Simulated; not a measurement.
# SnI₃Cl: one molecule under many settings

How do the results and run time of SnI₃Cl respond when the settings are drawn wide?

The runs use an electronic-structure code, Gaussian basis; the settings change from run to run.

### Step 1. The geometry

The structure was relaxed beforehand with PBE0-D4 in a triple-zeta def2 set. Sn, I take a core potential in def2 sets; no spin-orbit term is included.

SMILES `[Cl][Sn]([I])([I])[I]`, 5 atoms, charge 0, spin multiplicity 1.

Atoms are counted from 1 here; the program's logs count them from 0.

Bond lengths: Cl1–Sn2 2.313 Å, Sn2–I3 2.655 Å, Sn2–I4 2.655 Å, Sn2–I5 2.655 Å. Angles: Cl1–Sn2–I3 108.0°, Cl1–Sn2–I4 108.0°, Cl1–Sn2–I5 108.0°, I3–Sn2–I4 110.9°, I3–Sn2–I5 110.9°, I4–Sn2–I5 110.9°.

### Step 2. wB97M-V/ANO-RCC-VTZP

This run has unrestricted orbitals, the search for lower states set to full.

Contents of in.yaml:

```yaml
crystal:
  periodic: [false, false, false]
  atoms:
    - {symbol: Cl, position_ang: [0.021566, -0.372724, 2.306743]}
    - {symbol: Sn, position_ang: [0.010152, -0.019323, 0.021323]}
    - {symbol: I, position_ang: [1.562822, -1.857366, -1.101220]}
    - {symbol: I, position_ang: [-2.493896, -0.245777, -0.831747]}
    - {symbol: I, position_ang: [0.949357, 2.421490, -0.436498]}
basis:
  gaussian: {orbitals: ANO-RCC-VTZP}
magnetization: {spin_polarized: true, initial_magnetization: 0}
hamiltonian: {xc: {name: wB97M-V}}
scf: {lower_state_search: full}
```

Command:

```console
dft run in.yaml --threads 4 --pin off --events-out ev --progress --plain --max-ram 11315MiB
```

The log of the run (excerpt; [...] marks lines left out):

```text
Functional definition: wB97M-V
  name "wB97M-V"
  cite "Mardirossian & Head-Gordon, J. Chem. Phys. 144, 214110 (2016) doi:10.1063/1.4952647"
  cite "Becke, J. Chem. Phys. 107, 8554 (1997) doi:10.1063/1.475007"
  cite "Vydrov & Van Voorhis, J. Chem. Phys. 133, 244103 (2010) doi:10.1063/1.3521275"
  # Of w^i u^j: cxij and so on, Table III.
[...]
  gx(w, u) = 1 - cx + cx01*u + cx10*w
  gss(w, u) = css00 + css04*u^4 + css10*w + css20*w^2 + css43*w^4*u^3
  gos(w, u) = cos00 + cos10*w + (cos20 + cos21*u)*w^2 + (cos60 + cos61*u)*w^6
[...]
      + integral(e_c_pw_mod_opposite_spin*gos(b97_w_opposite, b97_u_opposite)) + vv10(b, c)
2492 factors; integrals over basis functions are off by at most 1.0e-3 eV
416 factors; integrals over basis functions are off by at most 5.0e-6 eV
[...]
mean field -761463.81839707 eV, -27983.2791873783 hartree, gradient 6.7e-5 eV, S^2 0.000000; 0 other end points of the search recorded, 0 dependent functions left out
reference -761463.81847459 eV, -27983.2791902270 hartree; 113, 113 occupied and 193, 193 virtual orbitals, 2492 factors
Total energy: -761463.81847459 eV, -27983.2791902270 hartree
Relativity: scalar
```

Run time: 56 s. Hardware: 4 threads of AMD EPYC 9R45, shared host; peak memory 4.2 GiB.

⟨S²⟩ 0.000.

### Step 3. wB97X/ANO-RCC-VTZP

Changes to in.yaml since step 2:

```diff
@@ -10,4 +10,3 @@
   gaussian: {orbitals: ANO-RCC-VTZP}
-magnetization: {spin_polarized: true, initial_magnetization: 0}
-hamiltonian: {xc: {name: wB97M-V}}
-scf: {lower_state_search: full}
+hamiltonian: {xc: {name: wB97X}}
+output: {forces: true}
```

The command is unchanged.

The log of the run (excerpt; [...] marks lines left out):

```text
Functional definition: wB97X
  name "wB97X"
  cite "Chai & Head-Gordon, J. Chem. Phys. 128, 084106 (2008) doi:10.1063/1.2834918"
  cite "Becke, J. Chem. Phys. 107, 8554 (1997) doi:10.1063/1.475007"
[...]
  # The coefficients of nought are those of the uniform gas.
[...]
      + exact_x_lr(omega)
[...]
      + integral(e_c_pw_opposite_spin*poly(b97_u_opposite, 1, cos1, cos2, cos3, cos4))
2492 factors; integrals over basis functions are off by at most 1.0e-3 eV
416 factors; integrals over basis functions are off by at most 5.0e-6 eV
[...]
mean field -761545.05378611 eV, -27986.2645328623 hartree, gradient 3.7e-5 eV, S^2 0.000000; 0 other end points of the search recorded, 0 dependent functions left out
[...]
reference -761545.05373173 eV, -27986.2645308639 hartree; 113, 113 occupied and 193, 193 virtual orbitals, 2492 factors
Total energy: -761545.05373173 eV, -27986.2645308639 hartree
Relativity: scalar
Atom 0 at     0.021566    -0.372724     2.306743 Å, force    -0.000100     0.003121    -0.020192 eV/Å
Atom 1 at     0.010152    -0.019323     0.021323 Å, force     0.000127    -0.003214     0.020580 eV/Å
Atom 2 at     1.562822    -1.857366    -1.101220 Å, force     0.010996    -0.013851    -0.002321 eV/Å
Atom 3 at    -2.493896    -0.245777    -0.831747 Å, force    -0.017718    -0.002484    -0.000435 eV/Å
Atom 4 at     0.949357     2.421490    -0.436498 Å, force     0.006695     0.016427     0.002368 eV/Å
Dipole moment:    -0.001189     0.036904    -0.238682 e Å
```

Wall time 42 s (4 threads of AMD EPYC 9R45, shared host); peak memory 2.9 GiB.

Largest force 0.021 eV/Å, dipole 1.16 D.

### Step 4. r2SCANh/ANO-RCC-VTZP

Set apart from the defaults: charge +1, multiplicity 2, a grid of angular degree 23, a point charge of 0.50 e beside it, high accuracy.

Changes to in.yaml since step 3:

```diff
@@ -9,4 +9,7 @@
 basis:
-  gaussian: {orbitals: ANO-RCC-VTZP}
-hamiltonian: {xc: {name: wB97X}}
+  gaussian: {orbitals: ANO-RCC-VTZP, final_grid: {core_spheres: 8, valence_spheres: 7, degree: 23}, point_charges: [{charge: 0.50, position_ang: [5.956, -0.676, -0.580]}]}
+total_charge: 1
+magnetization: {spin_polarized: true, initial_magnetization: 1}
+hamiltonian: {xc: {name: r2SCANh}}
+accuracy: high
 output: {forces: true}
```

Same command.

The log of the run (excerpt; [...] marks lines left out):

```text
Functional definition: r2SCANh
  name "r2SCANh"
  cite "Bursch, Neugebauer, Ehlert & Grimme, J. Chem. Phys. 156, 134105 (2022) doi:10.1063/5.0086040"
  cite "Furness, Kaplan, Ning, Perdew & Sun, J. Phys. Chem. Lett. 11, 8208 (2020) doi:10.1021/acs.jpclett.0c02405"
  cite "Furness, Kaplan, Ning, Perdew & Sun, J. Phys. Chem. Lett. 11, 9248 (2020) doi:10.1021/acs.jpclett.0c03077"
  parent r2scan
[...]
5225 factors; integrals over basis functions are off by at most 5.1e-9 eV
[...]
mean field -761504.64683799 eV, -27984.7796049077 hartree, gradient 4.2e-8 eV, S^2 0.754905; 10 other end points of the search recorded, 0 dependent functions left out
[...]
reference -761504.64684851 eV, -27984.7796052941 hartree; 113, 112 occupied and 193, 194 virtual orbitals, 5225 factors
Total energy: -761504.64684851 eV, -27984.7796052941 hartree
Relativity: scalar
Atom 0 at     0.021566    -0.372724     2.306743 Å, force    -0.014559     0.081191    -0.458851 eV/Å
Atom 1 at     0.010152    -0.019323     0.021323 Å, force     0.224436    -0.274547     1.007065 eV/Å
Atom 2 at     1.562822    -1.857366    -1.101220 Å, force    -0.005977    -0.100431    -0.178603 eV/Å
Atom 3 at    -2.493896    -0.245777    -0.831747 Å, force    -0.343883     0.038014    -0.221509 eV/Å
Atom 4 at     0.949357     2.421490    -0.436498 Å, force    -0.023757     0.268063    -0.157329 eV/Å
Dipole moment:    -0.454958     0.194581    -0.308683 e Å
```

Wall time 7.1 min (4 threads of AMD EPYC 9R45, shared host); peak memory 6 GiB.

Largest force 1.068 eV/Å, ⟨S²⟩ 0.755.

### Step 5. wB97X-V/def2-mTZVPP

Options: relativity set to scalar.

Contents of in.yaml:

```yaml
crystal:
  periodic: [false, false, false]
  atoms:
    - {symbol: Cl, position_ang: [0.021566, -0.372724, 2.306743]}
    - {symbol: Sn, position_ang: [0.010152, -0.019323, 0.021323]}
    - {symbol: I, position_ang: [1.562822, -1.857366, -1.101220]}
    - {symbol: I, position_ang: [-2.493896, -0.245777, -0.831747]}
    - {symbol: I, position_ang: [0.949357, 2.421490, -0.436498]}
basis:
  gaussian: {orbitals: def2-mTZVPP}
hamiltonian: {xc: {name: wB97X-V}, pseudopotentials: {relativity: scalar}}
output: {forces: true}
```

Launched as before.

The log of the run:

```text
Functional definition: wB97X-V
  name "wB97X-V"
  cite "Mardirossian & Head-Gordon, Phys. Chem. Chem. Phys. 16, 9904 (2014) doi:10.1039/C3CP54374A"
  cite "Becke, J. Chem. Phys. 107, 8554 (1997) doi:10.1063/1.475007"
  cite "Vydrov & Van Voorhis, J. Chem. Phys. 133, 244103 (2010) doi:10.1063/1.3521275"
  parameter omega = 0.3/bohr
  parameter cx = 0.167
  parameter cx1 = 0.603
  parameter cx2 = 1.194
  parameter css0 = 0.556
  parameter css1 = -0.257
  parameter cos0 = 1.219
  parameter cos1 = -1.850
  parameter b = 6.0
  parameter c = 0.01
  exchange = spin_sum(e_x_unif_sr(omega)*poly(b97_u_x, 1 - cx, cx1, cx2)) + cx*exact_x_sr(omega) + exact_x_lr(omega)
  correlation = spin_sum(e_c_pw_same_spin*poly(b97_u_same, css0, css1))
      + integral(e_c_pw_opposite_spin*poly(b97_u_opposite, cos0, cos1)) + vv10(b, c)
1673 factors; integrals over basis functions are off by at most 1.8e-4 eV
391 factors; integrals over basis functions are off by at most 8.2e-6 eV
mean field evaluation 1: about -42683.9079 eV, gradient 2.4e1 eV
mean field evaluation 2: about -42684.1829 eV, gradient 2.6e1 eV
mean field evaluation 4: about -42685.7178 eV, gradient 5.9e-1 eV
mean field evaluation 8: about -42685.7636 eV, gradient 1.7e-2 eV
mean field evaluation 16: about -42685.7636 eV, gradient 6.0e-5 eV
mean field -42685.76360036 eV, -1568.6728788634 hartree, gradient 6.0e-5 eV, S^2 0.000000; 0 other end points of the search recorded, 0 dependent functions left out
the calculation of the forces begins
reference -42685.76359838 eV, -1568.6728787906 hartree; 57, 57 occupied and 114, 114 virtual orbitals, 1673 factors
Total energy: -42685.76359838 eV, -1568.6728787906 hartree
Relativity: scalar
Atom 0 at     0.021566    -0.372724     2.306743 Å, force     0.000067    -0.003046     0.019970 eV/Å
Atom 1 at     0.010152    -0.019323     0.021323 Å, force     0.000052     0.004756    -0.032548 eV/Å
Atom 2 at     1.562822    -1.857366    -1.101220 Å, force    -0.016634     0.020355     0.007542 eV/Å
Atom 3 at    -2.493896    -0.245777    -0.831747 Å, force     0.026518     0.003112     0.004614 eV/Å
Atom 4 at     0.949357     2.421490    -0.436498 Å, force    -0.010003    -0.025178     0.000422 eV/Å
Dipole moment:    -0.001208     0.037719    -0.244009 e Å
```

Run time: 4.7 s. Hardware: 4 threads of AMD EPYC 9R45, shared host; peak memory 0.83 GiB.

Largest force 0.033 eV/Å, dipole 1.19 D.

### Step 6. B97/def2-SVP

Options: the search for lower states set to off.

Changes to in.yaml since step 5:

```diff
@@ -9,4 +9,4 @@
 basis:
-  gaussian: {orbitals: def2-mTZVPP}
-hamiltonian: {xc: {name: wB97X-V}, pseudopotentials: {relativity: scalar}}
-output: {forces: true}
+  gaussian: {orbitals: def2-SVP}
+hamiltonian: {xc: {name: B97}}
+scf: {lower_state_search: off}
```

Launched as before.

The log of the run (excerpt; [...] marks lines left out):

```text
Functional definition: B97
  name "B97"
  cite "Becke, J. Chem. Phys. 107, 8554 (1997) doi:10.1063/1.475007"
[...]
      + integral(e_c_pw_opposite_spin*poly(b97_u_opposite, cos0, cos1, cos2))
[...]
1502 factors; integrals over basis functions are off by at most 3.1e-4 eV
[...]
mean field -42659.46240627 eV, -1567.7063278082 hartree, gradient 3.2e-6 eV, S^2 0.000000; 0 other end points of the search recorded, 0 dependent functions left out
reference -42659.46242814 eV, -1567.7063286120 hartree; 57, 57 occupied and 65, 65 virtual orbitals, 1502 factors
Total energy: -42659.46242814 eV, -1567.7063286120 hartree
Checks for a lower state left out: stability, starts, cluster_reference, orbital_swaps, neighbouring_geometries, increment
```

Wall time 1.1 s (4 threads of AMD EPYC 9R45, shared host); peak memory 0.47 GiB.

### Step 7. B97M-V/def2-TZVP

Changes to in.yaml since step 6:

```diff
@@ -9,4 +9,4 @@
 basis:
-  gaussian: {orbitals: def2-SVP}
-hamiltonian: {xc: {name: B97}}
-scf: {lower_state_search: off}
+  gaussian: {orbitals: def2-TZVP}
+hamiltonian: {xc: {name: B97M-V}}
+output: {forces: true}
```

Launched as before.

The log of the run (excerpt; [...] marks lines left out):

```text
Functional definition: B97M-V
  name "B97M-V"
  cite "Mardirossian & Head-Gordon, J. Chem. Phys. 142, 074111 (2015) doi:10.1063/1.4907719"
  cite "Becke, J. Chem. Phys. 107, 8554 (1997) doi:10.1063/1.475007"
  cite "Vydrov & Van Voorhis, J. Chem. Phys. 133, 244103 (2010) doi:10.1063/1.3521275"
  # Of w^i u^j: cxij and so on, Table III.
[...]
  gx(w, u) = cx00 + cx01*u + cx02*u^2 + (cx10 + cx11*u)*w
  gss(w, u) = css00 + css02*u^2 + css10*w + (css32*w^3 + css42*w^4)*u^2
  gos(w, u) = cos00 + cos01*u + cos03*u^3 + cos10*w + cos32*w^3*u^2
[...]
      + integral(e_c_pw_mod_opposite_spin*gos(b97_w_opposite, b97_u_opposite)) + vv10(b, c)
1745 factors; their error is unknown
[...]
mean field -42658.41376635 eV, -1567.6677910021 hartree, gradient 5.3e-5 eV, S^2 0.000000; 0 other end points of the search recorded, 0 dependent functions left out
[...]
reference -42658.41382632 eV, -1567.6677932057 hartree; 57, 57 occupied and 180, 180 virtual orbitals, 1745 factors
Total energy: -42658.41382632 eV, -1567.6677932057 hartree
Atom 0 at     0.021566    -0.372724     2.306743 Å, force     0.000605    -0.020078     0.130221 eV/Å
Atom 1 at     0.010152    -0.019323     0.021323 Å, force     0.000362    -0.003845     0.022795 eV/Å
Atom 2 at     1.562822    -1.857366    -1.101220 Å, force     0.115820    -0.138518    -0.074212 eV/Å
Atom 3 at    -2.493896    -0.245777    -0.831747 Å, force    -0.186943    -0.018359    -0.054158 eV/Å
Atom 4 at     0.949357     2.421490    -0.436498 Å, force     0.070157     0.180800    -0.024646 eV/Å
Dipole moment:    -0.001208     0.037671    -0.243689 e Å
```

Wall time 4.3 s (4 threads of AMD EPYC 9R45, shared host); peak memory 0.55 GiB.

Largest force 0.195 eV/Å, dipole 1.18 D.

### Step 8. B2GP-PLYP/STO-3G

Changes to in.yaml since step 7:

```diff
@@ -9,4 +9,3 @@
 basis:
-  gaussian: {orbitals: def2-TZVP}
-hamiltonian: {xc: {name: B97M-V}}
-output: {forces: true}
+  gaussian: {orbitals: STO-3G}
+hamiltonian: {xc: {name: B2GP-PLYP}}
```

The command is unchanged.

The log of the run (excerpt; [...] marks lines left out):

```text
Functional definition: B2GP-PLYP
  name "B2GP-PLYP"
  cite "Karton, Tarnopolsky, Lamère, Schatz & Martin, J. Phys. Chem. A 112, 12868 (2008) doi:10.1021/jp801805p"
  cite "Becke, Phys. Rev. A 38, 3098 (1988) doi:10.1103/PhysRevA.38.3098"
  cite "Lee, Yang & Parr, Phys. Rev. B 37, 785 (1988) doi:10.1103/PhysRevB.37.785"
[...]
1304 factors; integrals over basis functions are off by at most 2.3e-5 eV
[...]
mean field -734067.10905936 eV, -26976.4686893741 hartree, gradient 6.2e-6 eV, S^2 0.000000; 0 other end points of the search recorded, 0 dependent functions left out
77 core orbitals not correlated: weight in the atoms' cores, before any rotation towards them, 1.000 or more for the frozen orbitals, at most 0.000 for the correlated occupied ones
reference -734067.10916171 eV, -26976.4686931354 hartree; 36, 36 occupied and 4, 4 virtual orbitals, 1304 factors
second order -1.26770020 eV of doubles, -0.00000000 eV of singles
Total energy: -734067.56553378 eV, -26976.4854644996 hartree
```

Wall time 1.4 s (4 threads of AMD EPYC 9R45, shared host); peak memory 0.61 GiB.

### Step 9. BHLYP/ANO-RCC-VTZP

Changes to in.yaml since step 8:

```diff
@@ -9,3 +9,3 @@
 basis:
-  gaussian: {orbitals: STO-3G}
-hamiltonian: {xc: {name: B2GP-PLYP}}
+  gaussian: {orbitals: ANO-RCC-VTZP}
+hamiltonian: {xc: {name: BHLYP}}
```

Same command.

The log of the run:

```text
Functional definition: BHLYP
  name "BHLYP"
  cite "Becke, J. Chem. Phys. 98, 1372 (1993) doi:10.1063/1.464304"
  cite "Becke, Phys. Rev. A 38, 3098 (1988) doi:10.1103/PhysRevA.38.3098"
  cite "Lee, Yang & Parr, Phys. Rev. B 37, 785 (1988) doi:10.1103/PhysRevB.37.785"
  parameter a = 0.5
  exchange = (1 - a)*b88_x + a*exact_x
  correlation = lyp_c
2492 factors; integrals over basis functions are off by at most 1.0e-3 eV
mean field evaluation 1: about -761514.4332 eV, gradient 2.0e1 eV
mean field evaluation 2: about -761514.1614 eV, gradient 2.6e1 eV
mean field evaluation 4: about -761515.5313 eV, gradient 8.4e-1 eV
mean field evaluation 8: about -761515.5683 eV, gradient 1.0e-1 eV
mean field evaluation 16: about -761515.5683 eV, gradient 3.9e-5 eV
mean field -761515.56830251 eV, -27985.1809613259 hartree, gradient 3.9e-5 eV, S^2 0.000000; 0 other end points of the search recorded, 0 dependent functions left out
reference -761515.56850122 eV, -27985.1809686284 hartree; 113, 113 occupied and 193, 193 virtual orbitals, 2492 factors
Total energy: -761515.56850122 eV, -27985.1809686284 hartree
Relativity: scalar
```

It took 18 s on 4 threads of AMD EPYC 9R45, shared host; peak memory 2.2 GiB.

### Step 10. RPBE/x2c-TZVPPall


Contents of in.yaml:

```yaml
crystal:
  periodic: [false, false, false]
  atoms:
    - {symbol: Cl, position_ang: [-0.084856, -0.245178, 2.427793]}
    - {symbol: Sn, position_ang: [-0.102745, -0.007394, 0.106856]}
    - {symbol: I, position_ang: [1.557974, -1.880876, -1.150597]}
    - {symbol: I, position_ang: [-2.388652, -0.229269, -0.904505]}
    - {symbol: I, position_ang: [0.979759, 2.284239, -0.613804]}
basis:
  gaussian: {orbitals: x2c-TZVPPall, point_charges: [{charge: 1.00, position_ang: [5.236, 0.001, 0.724]}]}
hamiltonian: {xc: {name: RPBE}}
accuracy: high
output: {forces: true}
```

Same command.

The log of the run (excerpt; [...] marks lines left out):

```text
Functional definition: RPBE
  name "RPBE"
  cite "Hammer, Hansen & Nørskov, Phys. Rev. B 59, 7413 (1999) doi:10.1103/PhysRevB.59.7413"
  cite "Perdew, Burke & Ernzerhof, Phys. Rev. Lett. 77, 3865 (1996) doi:10.1103/PhysRevLett.77.3865"
[...]
4712 factors; integrals over basis functions are off by at most 2.2e-8 eV
[...]
mean field -761525.49955649 eV, -27985.5459281781 hartree, gradient 3.2e-8 eV, S^2 0.000000; 0 other end points of the search recorded, 0 dependent functions left out
[...]
reference -761525.49955953 eV, -27985.5459282897 hartree; 113, 113 occupied and 169, 169 virtual orbitals, 4712 factors
Total energy: -761525.49955953 eV, -27985.5459282897 hartree
Relativity: scalar
Atom 0 at    -0.084856    -0.245178     2.427793 Å, force     0.105840    -0.060396     0.243693 eV/Å
Atom 1 at    -0.102745    -0.007394     0.106856 Å, force     1.782807    -0.679486     0.363241 eV/Å
Atom 2 at     1.557974    -1.880876    -1.150597 Å, force    -0.010749     0.149442     0.354116 eV/Å
Atom 3 at    -2.388652    -0.229269    -0.904505 Å, force    -2.201833    -0.252420    -0.817426 eV/Å
Atom 4 at     0.979759     2.284239    -0.613804 Å, force     0.475038     0.881782    -0.083685 eV/Å
Dipole moment:    -0.843762     0.130044    -0.260760 e Å
```

Wall time 13 s (4 threads of AMD EPYC 9R45, shared host); peak memory 1.8 GiB.

Largest force 2.362 eV/Å, dipole 4.29 D.

### Step 11. All runs side by side

```
               level  charge  multiplicity               geometry  functions  energy (eV)     time
wB97M-V/ANO-RCC-VTZP       0             1                relaxed        306  -761463.818     56 s
  wB97X/ANO-RCC-VTZP       0             1                relaxed        306  -761545.054     42 s
r2SCANh/ANO-RCC-VTZP       1             2  relaxed, point charge        306  -761504.647  7.1 min
 wB97X-V/def2-mTZVPP       0             1                relaxed        171   -42685.764    4.7 s
        B97/def2-SVP       0             1                relaxed        122   -42659.462    1.1 s
    B97M-V/def2-TZVP       0             1                relaxed        237   -42658.414    4.3 s
    B2GP-PLYP/STO-3G       0             1                relaxed        117  -734067.566    1.4 s
  BHLYP/ANO-RCC-VTZP       0             1                relaxed        306  -761515.569     18 s
   RPBE/x2c-TZVPPall       0             1   shaken, point charge        282  -761525.500     13 s
```

### Step 12. Results

| quantity | value |
| --- | --- |
| runs | 9 |
| quickest | B97/def2-SVP, 1.1 s |
| slowest | r2SCANh/ANO-RCC-VTZP, 7.1 min |
| spread of total energies, same state and geometry | 718886.6 eV |
| dipole, same state and geometry | 1.16 to 1.19 D |

**Reading.** r2SCANh/ANO-RCC-VTZP took 369 times as long as B97/def2-SVP. The jobs differ in tasks and options as well as level. The totals spread over 718887 eV; they can't be compared across methods or bases. Some of these runs are scalar-relativistic and others not, which shifts the totals of all-electron atoms past neon by several eV an atom and more; core potentials, where a basis has them, take the core out of the total altogether. At the PBE0-D4/def2-TZVP geometry and in the same state, the sound runs without point charges leave forces up to 0.20 eV/Å (B97M-V/def2-TZVP). At that geometry and state the dipole changes by 2 % between the lowest and highest value.
